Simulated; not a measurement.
# TaRu4Pt: one candidate of a structure search, part 3 of 3

The task: take a trial cell of TaRu4Pt to zero force and stress.

DFT PBE, scalar-relativistic, plane waves, PAW. Earlier steps stand in the parts before.

## Step 4: Spin check on a coarse mesh

File input.yaml:

```yaml
crystal:
  lattice:
    - [0.0, 4.3538359528, 4.3538359528]
    - [4.3538359528, 0.0, 4.3538359528]
    - [4.3538359528, 4.3538359528, 0.0]
  atoms:
    - { symbol: Ta, position: [0.0, 0.0, 0.0] }
    - { symbol: Ru, position: [0.6529000979, 0.6529000979, 0.0412997064], spin: 1.0 }
    - { symbol: Ru, position: [0.6529000979, 0.0412997064, 0.6529000979], spin: 1.0 }
    - { symbol: Ru, position: [0.0412997064, 0.6529000979, 0.6529000979], spin: 1.0 }
    - { symbol: Ru, position: [0.6529000979, 0.6529000979, 0.6529000979], spin: 1.0 }
    - { symbol: Pt, position: [0.5, 0.5, 0.5] }
basis:
  ecutwfc: 420
kpoints:
  mp_grid: { grid: [4, 4, 4] }
hamiltonian:
  xc: pbe
scf:
  occupations: { method: gaussian, width: 0.1 }
  lower_state_search: "off"
output:
  forces: true
  stress: true
  eigenvalues: true
  populations: true
magnetization:
  spin_polarized: true
```

On the command line:

```bash
$ dft run input.yaml --threads 1 --pin off --max-ram 2560MiB --backend cpu --events-out ev --progress --plain --runs-dir out
```

Output (excerpt; [...] marks lines left out):

```text
[...]
SCF converged after 18 iterations
Magnetization: 2.0576 μB (48.5288 up, 46.4712 down)
Absolute magnetization: 5.5923 μB (∫|ρ↑−ρ↓|, with the PAW one-centre terms)
Spin contamination: 1.1109 ħ² per cell (⟨S²⟩ above its minimum at these occupations)
[...]
        0.000000      -0.000000       1.622957
  P = ⅓ Tr σ = 1.6230 GPa (16.230 kbar)
--- Band table (eV; the first three rows and the last of 16) ---
[...]
--- Löwdin populations: 6 sites ---
  site symbol       q [e]    m [muB]
     0     Ta     12.4702    -1.8152
     1     Ru     16.0495     0.9807
     2     Ru     16.0495     0.9807
     3     Ru     16.0495     0.9807
     4     Ru     16.0495     0.9807
     5     Pt     17.8066    -0.0023
  spilling = 0.005530 (of n_electrons = 95.000000)
```

It took 16 s on 1 thread of Intel Xeon Platinum 8375C at 2.90GHz (Ice Lake), shared host; peak memory 0.54 GiB.

Site by site:

```tsv
atom	moment in the atom's sphere (μB)	Löwdin electrons
Ta1	-1.43	12.47
Ru2	0.76	16.05
Ru3	0.76	16.05
Ru4	0.76	16.05
Ru5	0.76	16.05
Pt6	-0.01	17.81
```

The Löwdin counts miss 0.53 of the 95 electrons, which the atomic orbitals do not span, so they are no charges.

The same cell is solved with trial moments on Ru. The largest site moment that stays is 1.43 μB and the cell's total 2.06 μB. The workflow keeps spin only above 0.25 μB on a site, so spin is kept from here on.

## Step 5: Final relaxation

The end of the coarse run is made exact in the group found at a tolerance of 0.06 Å and reduced to its primitive cell.

File input.yaml:

```yaml
crystal:
  lattice:
    - [0.0, 4.3538359528, 4.3538359528]
    - [4.3538359528, 0.0, 4.3538359528]
    - [4.3538359528, 4.3538359528, 0.0]
  atoms:
    - { symbol: Ta, position: [0.0, 0.0, 0.0], spin: -1.57 }
    - { symbol: Ru, position: [0.6529000979, 0.6529000979, 0.0412997064], spin: 0.84 }
    - { symbol: Ru, position: [0.6529000979, 0.0412997064, 0.6529000979], spin: 0.84 }
    - { symbol: Ru, position: [0.0412997064, 0.6529000979, 0.6529000979], spin: 0.84 }
    - { symbol: Ru, position: [0.6529000979, 0.6529000979, 0.6529000979], spin: 0.84 }
    - { symbol: Pt, position: [0.5, 0.5, 0.5] }
basis:
  ecutwfc: 420
kpoints:
  mp_grid: { grid: [8, 8, 8] }
hamiltonian:
  xc: pbe
scf:
  occupations: { method: gaussian, width: 0.1 }
output:
  forces: true
  stress: true
  eigenvalues: true
  populations: true
magnetization:
  spin_polarized: true
relax:
  adjacent_minimum: "off"
  f_tol: 0.01
  max_steps: 80
  cell: { stress_tol: 0.05 }
```

On the command line:

```bash
$ dft run input.yaml --threads 1 --pin off --max-ram 2560MiB --backend cpu --events-out ev --progress --plain --runs-dir out
```

Output:

```text
Warning: RAYON_NUM_THREADS=1 ignored (pool sized by the plan → 1); use --threads N
[... 10 set-up lines as earlier in the session ...]
Crystal: 6 atoms, lattice volume = 165.062 Å³
Basis set: ecut = 420 eV, 3215 PW (Γ), exchange–correlation on 90×90×90 points (8 copies of the dense FFT grid, shifted against one another)
Bands: 60, of which v1, the nominal top of the filled ones, is band 48 counted from 1 (47 counted from 0)
[... 1 set-up line as earlier in the session ...]
Space group: F-43m (ITA 216), of the structure as read, at distance tolerance 5.5e-5 Å
Magnetic group: BNS 216.74 (UNI 1576), of the structure as read, at distance tolerance 5.5e-5 Å
k-points: 29 of 512 (time reversal used)
[... 7 set-up lines as earlier in the session ...]
Initial density: superposition of atomic densities (chi_scale 0.1, normalization cell, long waves kept (reshape's long-wave potential 0.00 eV rms))
Starting moments: Σ|m| = 4.93 μB on 5 of 6 sites
[... 2 set-up lines as earlier in the session ...]
SCF iter   1: F=—  HF=-45962.105431 eV  |F-HF|=—  |Δ(HF+E_count)|=         —  Δρ=4.95e-2 (↑4.95e-2 ↓4.70e-2)  dr2=2.47e1  dr2_m=1.85e-1  M=1.308 μB ∫|m|=4.604 μB  β_m=0.30  ethr=3.10e-3  ⟨swp⟩=5.3  Hψ=12063  notcnv=0
Mixer restart at iter 1: flushing history
preconditioner: auto → Kerker (q_TF=auto, 2.488 Å⁻¹)  [metal: Δε(μ)=0.002 eV  Ē_g=4.416 eV  σ=0.100 eV  W_gap=0.01  n_scr=50 (ndim 8)  ℏωp=19.8 eV  f_vac=0.137  D(μ)=6.09/eV (n_scr^D=58)]
spin=Collinear: Kerker preconditioning applied to the charge; magnetization (m = ρ↑ − ρ↓) channel mixes plain (no charge-response kernel on spin).
SCF iter   2: F=—  HF=-45957.678185 eV  |F-HF|=—  |Δ(HF+E_count)|=    4.43e0  Δρ=2.77e-2 (↑2.69e-2 ↓2.77e-2)  dr2=6.76e0  dr2_m=1.20e-1  M=1.428 μB ∫|m|=4.696 μB  β_m=0.46  ethr=3.10e-3  ⟨swp⟩=2.0  Hψ=5952  notcnv=0  defer=129
SCF iter   3: F=—  HF=-45955.958111 eV  |F-HF|=—  |Δ(HF+E_count)|=    1.72e0  Δρ=9.22e-3 (↑9.22e-3 ↓8.39e-3)  dr2=4.99e-1  dr2_m=3.11e-2  M=1.628 μB ∫|m|=4.799 μB  β_m=0.57  ethr=3.10e-3  ⟨swp⟩=2.1  Hψ=5502  notcnv=0  defer=131
SCF iter   4: F=—  HF=-45956.101631 eV  |F-HF|=—  |Δ(HF+E_count)|=   1.44e-1  Δρ=5.66e-3 (↑5.66e-3 ↓5.31e-3)  dr2=2.80e-1  dr2_m=1.17e-2  M=1.717 μB ∫|m|=4.835 μB  β_m=0.79  ethr=5.25e-4  ⟨swp⟩=2.1  Hψ=4503  notcnv=0  defer=121
SCF iter   5: F=—  HF=-45956.125349 eV  |F-HF|=—  |Δ(HF+E_count)|=         —  Δρ=2.91e-3 (↑1.96e-3 ↓2.91e-3)  dr2=6.18e-3  dr2_m=7.58e-3  M=1.992 μB ∫|m|=5.156 μB  β_m=0.79  ethr=2.94e-4  ⟨swp⟩=2.2  Hψ=5538  notcnv=0  defer=121
Mixer restart at iter 5: flushing history
SCF iter   6: F=—  HF=-45956.146850 eV  |F-HF|=—  |Δ(HF+E_count)|=   2.15e-2  Δρ=2.63e-3 (↑9.86e-4 ↓2.63e-3)  dr2=1.76e-2  dr2_m=4.36e-3  M=2.026 μB ∫|m|=5.337 μB  β_m=0.79  ethr=6.51e-6  ⟨swp⟩=2.0  Hψ=6035  notcnv=0  defer=121
SCF iter   7: F=—  HF=-45956.154243 eV  |F-HF|=—  |Δ(HF+E_count)|=   7.39e-3  Δρ=1.60e-3 (↑8.73e-4 ↓1.60e-3)  dr2=6.67e-3  dr2_m=1.99e-3  M=2.055 μB ∫|m|=5.438 μB  β_m=0.81  ethr=6.51e-6  ⟨swp⟩=2.0  Hψ=5249  notcnv=0  defer=121
SCF iter   8: F=—  HF=-45956.153546 eV  |F-HF|=—  |Δ(HF+E_count)|=   6.97e-4  Δρ=3.58e-4 (↑3.58e-4 ↓3.20e-4)  dr2=1.38e-3  dr2_m=7.40e-5  M=2.093 μB ∫|m|=5.524 μB  β_m=0.95  ethr=6.51e-6  ⟨swp⟩=2.0  Hψ=4802  notcnv=0  defer=121
SCF iter   9: F=—  HF=-45956.154079 eV  |F-HF|=—  |Δ(HF+E_count)|=   5.32e-4  Δρ=2.40e-4 (↑2.27e-4 ↓2.40e-4)  dr2=1.05e-3  dr2_m=1.09e-5  M=2.101 μB ∫|m|=5.545 μB  β_m=0.97  ethr=1.46e-6  ⟨swp⟩=1.5  Hψ=3685  notcnv=0  defer=121
SCF iter  10: F=—  HF=-45956.154091 eV  |F-HF|=—  |Δ(HF+E_count)|=   1.21e-5  Δρ=6.37e-5 (↑5.31e-5 ↓6.37e-5)  dr2=7.35e-5  dr2_m=3.46e-7  M=2.098 μB ∫|m|=5.553 μB  β_m=0.99  ethr=1.10e-6  ⟨swp⟩=1.5  Hψ=3653  notcnv=0  defer=121
SCF iter  11: F=—  HF=-45956.154009 eV  |F-HF|=—  |Δ(HF+E_count)|=   8.14e-5  Δρ=9.90e-5 (↑5.31e-5 ↓9.90e-5)  dr2=9.41e-5  dr2_m=1.62e-6  M=2.096 μB ∫|m|=5.557 μB  β_m=0.99  ethr=7.74e-8  ⟨swp⟩=2.0  Hψ=4652  notcnv=0  defer=121
SCF iter  12: F=—  HF=-45956.154025 eV  |F-HF|=—  |Δ(HF+E_count)|=   1.55e-5  Δρ=2.32e-5 (↑2.32e-5 ↓1.57e-5)  dr2=7.60e-6  dr2_m=5.71e-8  M=2.095 μB ∫|m|=5.558 μB  β_m=0.99  ethr=7.74e-8  ⟨swp⟩=2.0  Hψ=4451  notcnv=0  defer=121
SCF iter  13: F=—  HF=-45956.154034 eV  |F-HF|=—  |Δ(HF+E_count)|=   9.10e-6  Δρ=1.14e-5 (↑1.12e-5 ↓1.14e-5)  dr2=3.98e-7  dr2_m=1.46e-7  M=2.096 μB ∫|m|=5.557 μB  β_m=1.00  ethr=7.99e-9  ⟨swp⟩=2.1  Hψ=4577  notcnv=0  defer=121
SCF iter  14: F=—  HF=-45956.154036 eV  |F-HF|=—  |Δ(HF+E_count)|=   1.95e-6  Δρ=5.13e-6 (↑3.59e-6 ↓5.13e-6)  dr2=3.33e-7  dr2_m=3.94e-9  M=2.095 μB ∫|m|=5.555 μB  β_m=1.00  ethr=4.19e-10  ⟨swp⟩=3.0  Hψ=5898  notcnv=0  defer=121
SCF iter  15: F=—  HF=-45956.154036 eV  |F-HF|=—  |Δ(HF+E_count)|=   1.21e-7  Δρ=1.03e-6 (↑7.73e-7 ↓1.03e-6)  dr2=1.21e-8  dr2_m=1.73e-10  M=2.095 μB ∫|m|=5.555 μB  β_m=1.00  ethr=3.51e-10  ⟨swp⟩=2.0  Hψ=4405  notcnv=0  defer=121
SCF iter  16: F=-45956.154036 eV  HF=-45956.154036 eV  |F-HF|=1.89e-9  |Δ(HF+E_count)|=   2.11e-8  Δρ=2.39e-7 (↑2.39e-7 ↓2.38e-7)  dr2=3.04e-10  dr2_m=4.91e-12  M=2.096 μB ∫|m|=5.555 μB  ethr=1.27e-11  ⟨swp⟩=8.6  Hψ=11441  notcnv=0
SCF 1 converged in 16 iterations: F = -45956.154036 eV  dr2 = 3.04e-10
relax step   1: F+E_penalty+E_count = -45956.15403601 eV  Δ(F+E_penalty+E_count) = +0.000e0 eV  max|allowed force component| = 2.178e-1 eV/Å  Δτ_max = 0.0000 Å  P = +1.729 GPa  Ω = 165.062 Å³  (16 SCF iters, dr2 threshold 1.00e-7 eV, accepted)
[... 19 lines left out ...]
relax step   2: F+E_penalty+E_count = -45956.17976730 eV  Δ(F+E_penalty+E_count) = -2.573e-2 eV  max|allowed force component| = 4.822e-2 eV/Å  Δτ_max = 0.0116 Å  P = -0.109 GPa  Ω = 169.196 Å³  energy of the carried Pulay correction = -1.151e-3 eV  (10 SCF iters, dr2 threshold 6.00e-7 eV, accepted)
[... 14 lines left out ...]
relax step   3: F+E_penalty+E_count = -45956.18025694 eV  Δ(F+E_penalty+E_count) = -4.896e-4 eV  max|allowed force component| = 2.658e-3 eV/Å  Δτ_max = 0.0018 Å  P = -0.020 GPa  Ω = 168.891 Å³  energy of the carried Pulay correction = -1.066e-3 eV  (9 SCF iters, dr2 threshold 1.45e-7 eV, accepted)
[... 15 lines left out ...]
relax step   4: F+E_penalty+E_count = -45956.18126147 eV  Δ(F+E_penalty+E_count) = -1.005e-3 eV  max|allowed force component| = 2.732e-3 eV/Å  Δτ_max = 0.0000 Å  P = -0.023 GPa  Ω = 168.891 Å³  stress off target by 2.30e-2 GPa  SCF on the basis re-selected at this cell (its energy is not comparable with the rows above)  (10 SCF iters)
basis re-selected at this cell: Δ(F+E_penalty+E_count) = -1.005e-3 eV, ΔP = -0.003 GPa vs the last step (what re-selecting the basis moved, of the pressure what is left beyond the Pulay correction that the steps carried, after the strain that the cell walked since its last selection, with what the two solves' SCF thresholds leave and, on support functions, any second-order correction that the steps lacked; it is no measure of the basis error at this ecutwfc). This SCF's stress stands 2.30e-2 GPa from its target on what of the cell is left free (relax.cell.stress_tol is 5.00e-2 GPa) and its largest allowed force component is 2.73e-3 eV/Å (relax.f_tol is 1.00e-2 eV/Å): within both
SCF converged after 10 iterations
Magnetization: 2.2328 μB (48.6164 up, 46.3836 down)
Absolute magnetization: 5.9827 μB (∫|ρ↑−ρ↓|, with the PAW one-centre terms)
Spin contamination: 1.2364 ħ² per cell (⟨S²⟩ above its minimum at these occupations)
Per-site moments (μB) at R_I (Å): [(-1.5391636711771701, 1.4799315435543747), (0.8177521286442677, 0.9626256960718695), (0.8177521286442674, 0.9626256960718693), (0.8177521286442676, 0.9626256960718693), (0.8177521286442696, 0.9626256960718709), (0.011499182777520078, 0.9626256960718693)]
Free energy (F): -45956.181261 eV
Harris-Foulkes:  -45956.181261 eV  (|F-HF|=1.46e-11)
Internal energy: -45956.148747 eV  (E = F + TS)
E sigma→0 (E₀):  -45956.165004 eV
Entropy (-TS):   -0.032514 eV (-5.419 meV/atom)
Fermi energy:    9.523544 eV
--- Per-component energies (eV) ---
  E_band       = -1701.435095
  E_kinetic    = 3049.875638
  E_local      = -15165.811887  (includes V_loc(G=0)·N_el)
  E_nonlocal   = 1595.835065
  E_hartree    = 5779.780163
  E_xc         = -1228.377523
  E_vxc        = -1444.300569  (∫ρ·V_xc dr)
  E_paw        = -31698.013376  (= ΣΔE_a)
  E_vpaw       = -1296.593080  (= ΣTr[D̂ρ^β])
  E_aug_tail   = -0.000435  (compensation charges beyond the density's cutoff)
  E_ewald      = -8289.436394
  E_smearing   = -0.032514  (= −TS)
  E_closure    = -0.000000  (closes the sum)
  Σ components = -45956.181261   (vs F -45956.181261, Δ=0.00e0)
--- Forces (eV/Å), atoms counted from 1 ---
  atom   1  Ta     0.00000000     0.00000000     0.00000000
  atom   2  Ru    -0.00273207    -0.00273207     0.00273207
  atom   3  Ru    -0.00273207     0.00273207    -0.00273207
  atom   4  Ru     0.00273207    -0.00273207    -0.00273207
  atom   5  Ru     0.00273207     0.00273207     0.00273207
  atom   6  Pt    -0.00000000    -0.00000000    -0.00000000
  max |Σ_I F_I| component: 7.72e-17 eV/Å
--- Stress (GPa, compression-positive) ---
       -0.023029       0.000000       0.000000
        0.000000      -0.023029      -0.000000
        0.000000       0.000000      -0.023029
  P = ⅓ Tr σ = -0.0230 GPa (-0.230 kbar)
--- Band table (eV; the first three rows and the last of 58) ---
  k-point 0 ↑: bands = ["-89.5140", "-63.6784", "-63.4574", "-63.4574", "-63.4574", "-59.4550", "-43.7911", "-43.7911", "-43.7911", "-34.6307", "-33.8630", "-33.8630", "-33.8630", "-33.6047", "-33.6047", "-33.2245", "-33.2245", "-33.2245", "-33.1817", "-33.1817", "-33.1817", "-25.6637", "-25.6637", "-25.6637", "2.5639", "4.4308", "4.4308", "4.6668", "4.6668", "4.6668", "4.9837", "5.2567", "5.2567", "5.2567", "6.6353", "6.6353", "6.6353", "7.4786", "7.4786", "8.7706", "8.7706", "8.7706", "8.8398", "8.8398", "8.8398", "9.4139", "9.4139", "9.5133", "10.3339", "10.3339", "10.3339", "10.4456", "10.4456", "11.1362", "11.1362", "11.1362", "12.1939", "12.1939", "12.1939", "12.8160"]
[... 3 lines left out ...]
--- Relaxed structure (3 steps of the walk, 3 accepted, 1 SCFs on fresh bases) ---
  F+E_penalty+E_count = -45956.18126147 eV   max|allowed force component| = 2.732e-3 eV/Å   (the final SCF, on the basis selected at the relaxed cell)
  cell:  # Å, volume = 168.8907 Å³
    - [-3.235561240888699e-33, 4.387245251415343, 4.387245251415343]
    - [4.387245251415343, 7.4519815981098e-33, 4.387245251415343]
    - [4.387245251415343, 4.387245251415343, 4.050820766151994e-33]
  atoms:
    - { symbol: Ta, position: [-1.3696225935006376e-19, 4.150368166366672e-21, 1.2036076729754643e-19] }
    - { symbol: Ru, position: [0.6535504034735072, 0.6535504034735072, 0.039348789579478405] }
    - { symbol: Ru, position: [0.6535504034735072, 0.039348789579478405, 0.6535504034735071] }
    - { symbol: Ru, position: [0.039348789579478405, 0.6535504034735072, 0.6535504034735071] }
    - { symbol: Ru, position: [0.6535504034735072, 0.6535504034735072, 0.6535504034735072] }
    - { symbol: Pt, position: [0.4999999999999999, 0.4999999999999999, 0.4999999999999999] }
--- Löwdin populations: 6 sites ---
  site symbol       q [e]    m [muB]
     0     Ta     12.4758    -1.9484
     1     Ru     16.0371     1.0508
     2     Ru     16.0371     1.0508
     3     Ru     16.0371     1.0508
     4     Ru     16.0371     1.0508
     5     Pt     17.8535     0.0228
  spilling = 0.005499 (of n_electrons = 95.000000)
```

Run time: 3.2 min. Hardware: 1 thread of Intel Xeon Platinum 8375C at 2.90GHz (Ice Lake), shared host; peak memory 0.81 GiB.

Step by step:

| step | E - E(step 1) (eV/cell) | largest force component (eV/Å) | pressure (GPa) | volume (Å³) |
| --- | --- | --- | --- | --- |
| 1 | 0.0000 | 0.2178 | 1.73 | 165.06 |
| 2 | -0.0257 | 0.0482 | -0.11 | 169.20 |
| 3 | -0.0262 | 0.0027 | -0.02 | 168.89 |
| 4 | -0.0272 | 0.0027 | -0.02 | 168.89 |

Step 1 is the start. Step 4 repeats the geometry before it on a plane-wave basis chosen anew for that cell, so its energy need not be comparable with the rows above.

Lengths and angles in the start's conventional setting:

|  | before | after | change |
| --- | --- | --- | --- |
| a (Å) | 8.708 | 8.774 | +0.8 % |
| b (Å) | 8.708 | 8.774 | +0.8 % |
| c (Å) | 8.708 | 8.774 | +0.8 % |
| volume (Å³/atom) | 27.51 | 28.15 | +2.3 % |
| shortest distance (Å) | 2.306 | 2.334 | +1.2 % |
| space group (0.01 Å) | F-43m | F-43m | same |

The run keeps the 24 symmetry operations of the start, so it could not have lowered the symmetry.

By site:

```tsv
atom	moment in the atom's sphere (μB)	Löwdin electrons
Ta1	-1.54	12.48
Ru2	0.82	16.04
Ru3	0.82	16.04
Ru4	0.82	16.04
Ru5	0.82	16.04
Pt6	0.01	17.85
```

The Löwdin counts miss 0.52 of the 95 electrons, which the atomic orbitals do not span, so they are no charges.

## Step 6: What came out

This closing draws on all 3 parts. Changes of volume or cell count from the first structure of part 1.

| quantity | value |
| --- | --- |
| symmetry at the end (tolerance 0.05 Å) | space group F-43m (No. 216) |
| conventional cell | a = 8.774 Å, b = 8.774 Å, c = 8.774 Å, α = 90.00°, β = 90.00°, γ = 90.00° |
| volume | 28.15 Å³/atom |
| energy over the elements | +2.31 eV/atom |
| gap on the mesh | none (metal) |
| total moment | 2.23 μB/cell |

The space group F-43m (No. 216) is kept, and the volume per atom grows by 110.0 % from the first guess. With a positive formation energy it can't be a ground state. No finished test with a distortion of lower symmetry is shown, so the end may be a saddle point. Spin-orbit coupling is left out for Pt, Ta. Where forces pass 15 eV/Å atoms stand far too close, the PAW spheres overlap strongly and those numbers are rough. Other magnetic orders were not searched.
